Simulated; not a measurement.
# ZrH: one atom moved over a plane

Aim: for ZrH, map the energy of atom 3 (H) over a plane.

Program: an electronic-structure code. Level of theory: DFT r2SCAN, scalar-relativistic, plane waves, PAW. These are calculated values, not measurements.

## Step 1: The structure to begin with

The structure is tetragonal, space group P4_2/mmc (No. 131). Conventional cell: a = 3.243 Å, b = 3.243 Å, c = 4.948 Å, α = 90.00°, β = 90.00°, γ = 90.00°. Zr (site symmetry mmm) has 4 H at 2.04 Å in its first shell of neighbours. H (site symmetry -4m2) has 4 Zr at 2.04 Å in its first shell of neighbours.

As a file:

```cif
data_structure
_symmetry_space_group_name_H-M 'P4_2/mmc'
_symmetry_Int_Tables_number 131
_cell_length_a 3.2428
_cell_length_b 3.2428
_cell_length_c 4.9480
_cell_angle_alpha 90.000
_cell_angle_beta 90.000
_cell_angle_gamma 90.000
_cell_volume 52.03
loop_
_atom_site_label
_atom_site_type_symbol
_atom_site_symmetry_multiplicity
_atom_site_Wyckoff_symbol
_atom_site_fract_x
_atom_site_fract_y
_atom_site_fract_z
_atom_site_occupancy
Zr1 Zr 2 c 0.00000 0.50000 0.00000 1
H1 H 2 e 0.00000 0.00000 0.75000 1
```

No relaxation comes first: the listed cell is the starting point.

## Step 2: Zero of energy

The reference gives a free energy of -8423.9198 eV, pressure 0.98 GPa, largest force 0.000 eV/Å and gap on the mesh none (metal). It was computed beforehand with the settings of the runs below.

## Step 3: Next: one atom moved over a plane

Atom 3 (H) is moved by p along (1.000, 0.000, 0.000) and q along (0.000, 1.000, 0.000) (Å), all else fixed; its images in the other cells move with it. Points alike by symmetry are run once.

## Step 4: At p = -0.300, q = -0.300

input.yaml reads:

```yaml
crystal:
  lattice:
    - [3.2427916985, 0.0, 0.0]
    - [0.0, 3.2427916985, 0.0]
    - [0.0, 0.0, 4.948]
  atoms:
    - { symbol: Zr, position: [0.0, 0.5, 0.0] }
    - { symbol: Zr, position: [0.5, 0.0, 0.5] }
    - { symbol: H, position: [-0.0925128802, -0.0925128802, 0.75] }
    - { symbol: H, position: [0.0, 0.0, 0.25] }
basis:
  ecutwfc: 500
kpoints:
  mp_grid: { grid: [14, 14, 10] }
hamiltonian:
  xc: r2scan
scf:
  occupations: { method: gaussian, width: 0.15 }
output:
  forces: true
  stress: true
  eigenvalues: true
```

Started as:

```console
$ dft run input.yaml --threads 1 --pin off --max-ram 2560MiB --backend cpu --events-out ev --progress --plain --runs-dir out
```

The log of the run (excerpt; [...] marks lines left out):

```text
Warning: RAYON_NUM_THREADS=1 ignored (pool sized by the plan → 1); use --threads N
[...]
Pseudopotentials: kind: paw
Pseudopotential: Zr, paw, valence charge 12, recommended cutoff 500 eV (meta_gga), Zr.paw
Pseudopotential: H, paw, valence charge 1, recommended cutoff 500 eV (meta_gga), H.paw
Functional definition: r2SCAN
[...]
Crystal: 4 atoms, lattice volume = 52.032 Å³
Basis set: ecut = 500 eV, 1295 PW (Γ), exchange–correlation on 96×96×160 points (64 copies of the dense FFT grid, shifted against one another)
Bands: 17, of which v1, the nominal top of the filled ones, is band 13 counted from 1 (12 counted from 0)
Symmetry: 2 space group operations
Space group: C2 (ITA 5), of the structure as read, at distance tolerance 3.7e-5 Å
k-points: 534 of 1960 (time reversal used)
[...]
SCF iter   1: F=—  HF=-8423.413206 eV  |F-HF|=—  |Δ(HF+E_count)|=         —  Δρ=1.02e-2  dr2=5.76e-2  dr2_τ=2.98e-2  ethr=1.77e-3  ⟨swp⟩=4.8  Hψ=37773  notcnv=0
[...]
SCF iter   7: F=-8423.464591 eV  HF=-8423.464591 eV  |F-HF|=6.01e-9  |Δ(HF+E_count)|=   2.10e-7  Δρ=7.83e-6  dr2=2.92e-8  dr2_τ=1.48e-9  ethr=3.85e-10  ⟨swp⟩=4.9  Hψ=37989  notcnv=0
[...]
SCF converged after 7 iterations
Free energy (F): -8423.464591 eV
[...]
E sigma→0 (E₀):  -8423.454224 eV
Entropy (-TS):   -0.020734 eV (-5.184 meV/atom)
Fermi energy:    12.856190 eV
[...]
--- Forces (eV/Å), atoms counted from 1 ---
  atom   1  Zr    -0.20695147    -1.04872721     0.57528497
  atom   2  Zr    -1.04872721    -0.20695147    -0.57528497
  atom   3  H      1.35325708     1.35325708     0.00000000
  atom   4  H     -0.09757022    -0.09757022     0.00000000
[...]
--- Stress (GPa, compression-positive) ---
        2.322702      -2.385220       4.779868
       -2.385220       2.322702      -4.779868
        4.779868      -4.779868       4.988902
  P = ⅓ Tr σ = 3.2114 GPa (32.114 kbar)
--- Band table (eV; the first three rows and the last of 534) ---
  k-point 0: bands = ["-37.8168", "-37.7000", "-15.5231", "-15.0106", "-14.9906", "-14.7772", "-14.7472", "-14.7464", "3.9033", "8.8272", "9.7342", "9.8365", "13.0329", "13.5771", "13.7340", "15.3661", "16.4375"]
[...]
```

It took 48 s on 1 thread of Oxide Virtual Turin-like (Zen 5), shared host; peak memory 0.97 GiB.

## Step 5: At p = -0.300, q = 0.000

input.yaml: that of step 4 with these lines changed.

```diff
@@ -8,3 +8,3 @@
     - { symbol: Zr, position: [0.5, 0.0, 0.5] }
-    - { symbol: H, position: [-0.0925128802, -0.0925128802, 0.75] }
+    - { symbol: H, position: [-0.0925128802, 0.0, 0.75] }
     - { symbol: H, position: [0.0, 0.0, 0.25] }
```

Started as:

```console
$ dft run input.yaml --threads 1 --pin off --max-ram 2560MiB --backend cpu --events-out ev --progress --plain --runs-dir out
```

The log of the run (excerpt; [...] marks lines left out):

```text
Warning: RAYON_NUM_THREADS=1 ignored (pool sized by the plan → 1); use --threads N
[...]
[... 4 set-up lines as earlier in the session ...]
[...]
Crystal: 4 atoms, lattice volume = 52.032 Å³
Basis set: ecut = 500 eV, 1295 PW (Γ), exchange–correlation on 96×96×160 points (64 copies of the dense FFT grid, shifted against one another)
Bands: 17, of which v1, the nominal top of the filled ones, is band 13 counted from 1 (12 counted from 0)
[... 1 set-up line as earlier in the session ...]
Space group: Pm (ITA 6), of the structure as read, at distance tolerance 3.7e-5 Å
k-points: 576 of 1960 (time reversal used)
[...]
SCF converged after 7 iterations
Free energy (F): -8423.659817 eV
[...]
E sigma→0 (E₀):  -8423.649548 eV
Entropy (-TS):   -0.020538 eV (-5.135 meV/atom)
Fermi energy:    12.867107 eV
[...]
--- Forces (eV/Å), atoms counted from 1 ---
  atom   1  Zr    -0.37644166     0.00000000    -0.09354660
  atom   2  Zr    -1.29822045     0.00000000    -0.78001032
  atom   3  H      1.77800362     0.00000000     0.91018102
  atom   4  H     -0.10333753     0.00000000    -0.03663237
[...]
--- Stress (GPa, compression-positive) ---
        3.294582       0.000000       5.259145
        0.000000      -0.198750       0.000000
        5.259145       0.000000       3.547214
  P = ⅓ Tr σ = 2.2143 GPa (22.143 kbar)
--- Band table (eV; the first three rows and the last of 576) ---
  k-point 0: bands = ["-37.8357", "-37.6978", "-15.5195", "-15.0167", "-14.9927", "-14.7822", "-14.7680", "-14.7294", "3.8625", "8.8604", "9.7316", "9.8015", "13.0129", "13.6488", "13.6852", "15.3751", "16.4625"]
[...]
```

Run time: 44 s. Hardware: 1 thread of Oxide Virtual Turin-like (Zen 5), shared host; peak memory 1 GiB.

## Step 6: Point p = -0.300, q = -0.150

input.yaml: that of step 5 with these lines changed.

```diff
@@ -8,3 +8,3 @@
     - { symbol: Zr, position: [0.5, 0.0, 0.5] }
-    - { symbol: H, position: [-0.0925128802, 0.0, 0.75] }
+    - { symbol: H, position: [-0.0925128802, -0.0462564401, 0.75] }
     - { symbol: H, position: [0.0, 0.0, 0.25] }
```

Started as:

```console
$ dft run input.yaml --threads 1 --pin off --max-ram 2560MiB --backend cpu --events-out ev --progress --plain --runs-dir out
```

The log of the run (excerpt; [...] marks lines left out):

```text
[...]
SCF converged after 7 iterations
Free energy (F): -8423.612535 eV
[...]
E sigma→0 (E₀):  -8423.602240 eV
Entropy (-TS):   -0.020591 eV (-5.148 meV/atom)
Fermi energy:    12.864465 eV
[...]
--- Forces (eV/Å), atoms counted from 1 ---
  atom   1  Zr    -0.33522964    -0.49766487     0.07023868
  atom   2  Zr    -1.23310594    -0.08827169    -0.72746603
  atom   3  H      1.67018953     0.63755470     0.68436006
  atom   4  H     -0.10185232    -0.05160900    -0.02713950
[...]
--- Stress (GPa, compression-positive) ---
        3.035801      -1.254164       5.123277
       -1.254165       0.468333      -2.356550
        5.123277      -2.356550       3.877660
  P = ⅓ Tr σ = 2.4606 GPa (24.606 kbar)
--- Band table (eV; the first three rows and the last of 984) ---
  k-point 0: bands = ["-37.8290", "-37.7002", "-15.5200", "-15.0138", "-14.9926", "-14.7802", "-14.7637", "-14.7343", "3.8729", "8.8535", "9.7324", "9.8079", "13.0182", "13.6213", "13.7067", "15.3734", "16.4555"]
[...]
```

It took 81 s on 1 thread of Oxide Virtual Turin-like (Zen 5), shared host; peak memory 1.4 GiB.

## Step 7: At p = -0.150, q = 0.000

input.yaml: that of step 6 with these lines changed.

```diff
@@ -8,3 +8,3 @@
     - { symbol: Zr, position: [0.5, 0.0, 0.5] }
-    - { symbol: H, position: [-0.0925128802, -0.0462564401, 0.75] }
+    - { symbol: H, position: [-0.0462564401, 0.0, 0.75] }
     - { symbol: H, position: [0.0, 0.0, 0.25] }
```

Started as:

```console
$ dft run input.yaml --threads 1 --pin off --max-ram 2560MiB --backend cpu --events-out ev --progress --plain --runs-dir out
```

The log of the run (excerpt; [...] marks lines left out):

```text
Warning: RAYON_NUM_THREADS=1 ignored (pool sized by the plan → 1); use --threads N
[...]
[... 4 set-up lines as earlier in the session ...]
[...]
Crystal: 4 atoms, lattice volume = 52.032 Å³
Basis set: ecut = 500 eV, 1295 PW (Γ), exchange–correlation on 96×96×160 points (64 copies of the dense FFT grid, shifted against one another)
Bands: 17, of which v1, the nominal top of the filled ones, is band 13 counted from 1 (12 counted from 0)
[... 2 set-up lines as earlier in the session ...]
k-points: 576 of 1960 (time reversal used)
[...]
SCF converged after 8 iterations
Free energy (F): -8423.856132 eV
[...]
E sigma→0 (E₀):  -8423.845884 eV
Entropy (-TS):   -0.020496 eV (-5.124 meV/atom)
Fermi energy:    12.872874 eV
[...]
--- Forces (eV/Å), atoms counted from 1 ---
  atom   1  Zr    -0.18109112     0.00000000    -0.02396578
  atom   2  Zr    -0.62039640     0.00000000    -0.19037596
  atom   3  H      0.85519247     0.00000000     0.22380254
  atom   4  H     -0.05370056     0.00000000    -0.00946087
[...]
--- Stress (GPa, compression-positive) ---
        1.466887       0.000000       2.559875
        0.000000       0.549548       0.000000
        2.559875       0.000000       1.844695
  P = ⅓ Tr σ = 1.2870 GPa (12.870 kbar)
--- Band table (eV; the first three rows and the last of 576) ---
  k-point 0: bands = ["-37.8310", "-37.7140", "-15.5131", "-15.0034", "-14.9976", "-14.7808", "-14.7619", "-14.7518", "3.8309", "8.8875", "9.7304", "9.7669", "13.0031", "13.6711", "13.6807", "15.3890", "16.4759"]
[...]
```

It took 56 s on 1 thread of Oxide Virtual Turin-like (Zen 5), shared host; peak memory 1 GiB.

## Step 8: Point p = -0.150, q = -0.150

input.yaml: that of step 7 with these lines changed.

```diff
@@ -8,3 +8,3 @@
     - { symbol: Zr, position: [0.5, 0.0, 0.5] }
-    - { symbol: H, position: [-0.0462564401, 0.0, 0.75] }
+    - { symbol: H, position: [-0.0462564401, -0.0462564401, 0.75] }
     - { symbol: H, position: [0.0, 0.0, 0.25] }
```

Started as:

```console
$ dft run input.yaml --threads 1 --pin off --max-ram 2560MiB --backend cpu --events-out ev --progress --plain --runs-dir out
```

The log of the run (excerpt; [...] marks lines left out):

```text
Warning: RAYON_NUM_THREADS=1 ignored (pool sized by the plan → 1); use --threads N
[...]
[... 4 set-up lines as earlier in the session ...]
[...]
Crystal: 4 atoms, lattice volume = 52.032 Å³
Basis set: ecut = 500 eV, 1295 PW (Γ), exchange–correlation on 96×96×160 points (64 copies of the dense FFT grid, shifted against one another)
Bands: 17, of which v1, the nominal top of the filled ones, is band 13 counted from 1 (12 counted from 0)
[... 2 set-up lines as earlier in the session ...]
k-points: 534 of 1960 (time reversal used)
[...]
SCF converged after 7 iterations
Free energy (F): -8423.796598 eV
[...]
E sigma→0 (E₀):  -8423.786339 eV
Entropy (-TS):   -0.020518 eV (-5.130 meV/atom)
Fermi energy:    12.870834 eV
[...]
--- Forces (eV/Å), atoms counted from 1 ---
  atom   1  Zr    -0.15855413    -0.58844234     0.15963326
  atom   2  Zr    -0.58844234    -0.15855413    -0.15963326
  atom   3  H      0.80016993     0.80016993     0.00000000
  atom   4  H     -0.05316875    -0.05316875     0.00000000
[...]
--- Stress (GPa, compression-positive) ---
        1.204545      -0.656841       2.501472
       -0.656841       1.204545      -2.501472
        2.501472      -2.501472       2.324565
  P = ⅓ Tr σ = 1.5779 GPa (15.779 kbar)
--- Band table (eV; the first three rows and the last of 534) ---
  k-point 0: bands = ["-37.8282", "-37.7127", "-15.5143", "-15.0034", "-14.9981", "-14.7801", "-14.7556", "-14.7555", "3.8415", "8.8804", "9.7310", "9.7748", "13.0071", "13.6520", "13.6937", "15.3856", "16.4702"]
[...]
```

Wall time 40 s (1 thread of Oxide Virtual Turin-like (Zen 5), shared host); peak memory 0.97 GiB.

## Step 9: The scan collected

Energy above the undisturbed cell in eV/cell; points alike by symmetry are filled in, and a dash was not computed:

| p \ q | -0.300 | -0.150 | 0.000 | 0.150 | 0.300 |
| --- | --- | --- | --- | --- | --- |
| -0.300 | 0.455 | 0.307 | 0.260 | 0.307 | 0.455 |
| -0.150 | 0.307 | 0.123 | 0.064 | 0.123 | 0.307 |
| 0.000 | 0.260 | 0.064 | 0.000 | 0.064 | 0.260 |
| 0.150 | 0.307 | 0.123 | 0.064 | 0.123 | 0.307 |
| 0.300 | 0.455 | 0.307 | 0.260 | 0.307 | 0.455 |

Pressure in GPa:

| p \ q | -0.300 | -0.150 | 0.000 | 0.150 | 0.300 |
| --- | --- | --- | --- | --- | --- |
| -0.300 | 3.2 | 2.5 | 2.2 | 2.5 | 3.2 |
| -0.150 | 2.5 | 1.6 | 1.3 | 1.6 | 2.5 |
| 0.000 | 2.2 | 1.3 | 1.0 | 1.3 | 2.2 |
| 0.150 | 2.5 | 1.6 | 1.3 | 1.6 | 2.5 |
| 0.300 | 3.2 | 2.5 | 2.2 | 2.5 | 3.2 |

## Step 10: What came out

| quantity | value |
| --- | --- |
| highest point | 0.455 eV/cell at (p, q) = (-0.300, -0.300) |
| lowest point away from the origin | 0.064 eV/cell at (-0.150, 0.000) |

In words: No computed point lies below the origin. 
